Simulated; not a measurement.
The system is EuAgSb.

```xyz
6
Lattice="4.7550 0.0000 0.0000 -2.3775 4.1180 0.0000 0.0000 0.0000 8.2830" Properties=species:S:1:pos:R:3 pbc="T T T"
Eu    0.0000    0.0000    4.1415
Eu    0.0000    0.0000    0.0000
Sb    2.3775    1.3727    6.2122
Sb    0.0000    2.7453    2.0707
Ag    2.3775    1.3727    2.0707
Ag    0.0000    2.7453    6.2122
```

```yaml
Program: an electronic-structure code
Task: relaxation of cell and atoms
Functional: PBEsol
Potentials_or_basis: built-in PAW
Cutoff: "420 eV (not typed: the program's choice for these potentials)"
k_mesh: 7 × 7 × 4
Occupations: fermi-dirac, width 0.05 eV
Spin: collinear spin, ferromagnetic start
Starting_moments: "[7.0, 7.0, 0.0, 0.0, 0.0, 0.0] μB"
```

At the start: volume 27.03 Å³/atom.

Question: How do energy, volume and symmetry change on relaxing?

Answer: It ends after 5 steps and the volume is 25.24 Å³/atom (-6.6 %); space group P6_3/mmc (No. 194, to 0.05 Å); moment 13.97 μB per cell.

The path:
```tsv
step	energy change (eV)	largest force (eV/Å)	volume (Å³)
1	0.0000	0.0000	162.19
2	-0.0879	0.0000	150.93
3	-0.1007	0.0000	152.00
4	-0.1024	0.0000	151.47
5	-0.0981	0.0000	151.47
```

Final structure:
```
Eu Sb Ag
1.0
     4.71924    0.00000    0.00000
    -2.35962    4.08698    0.00000
     0.00000    0.00000    7.85318
Eu Sb Ag
2 2 2
Cartesian
  0.0000 0.0000 3.9266
  0.0000 0.0000 0.0000
  2.3596 1.3623 5.8899
  0.0000 2.7247 1.9633
  2.3596 1.3623 1.9633
  0.0000 2.7247 5.8899
```

Caveat: the plane-wave basis is chosen anew once the cell has moved, so the energies of steps on either side of that aren't comparable; without U or exact exchange the f levels are misplaced, which can close gaps and shift moments and volumes; the PAW data sets come from PBE, with cores solved anew for the run's functional, which leaves a small shift of forces and pressure.

A run of the PBEsol cell relaxation behind this (6 atoms in its input) took 2.3 min of wall time on one thread of Intel Xeon at 2.3 GHz, with a peak memory of 0.8 GiB. Launch command: `dft run input.yaml --threads 1 --pin off --max-ram 3584MiB --backend cpu --events-out ev --progress --plain --runs-dir out`. The host was shared, so the time is rough. The program was a development build.
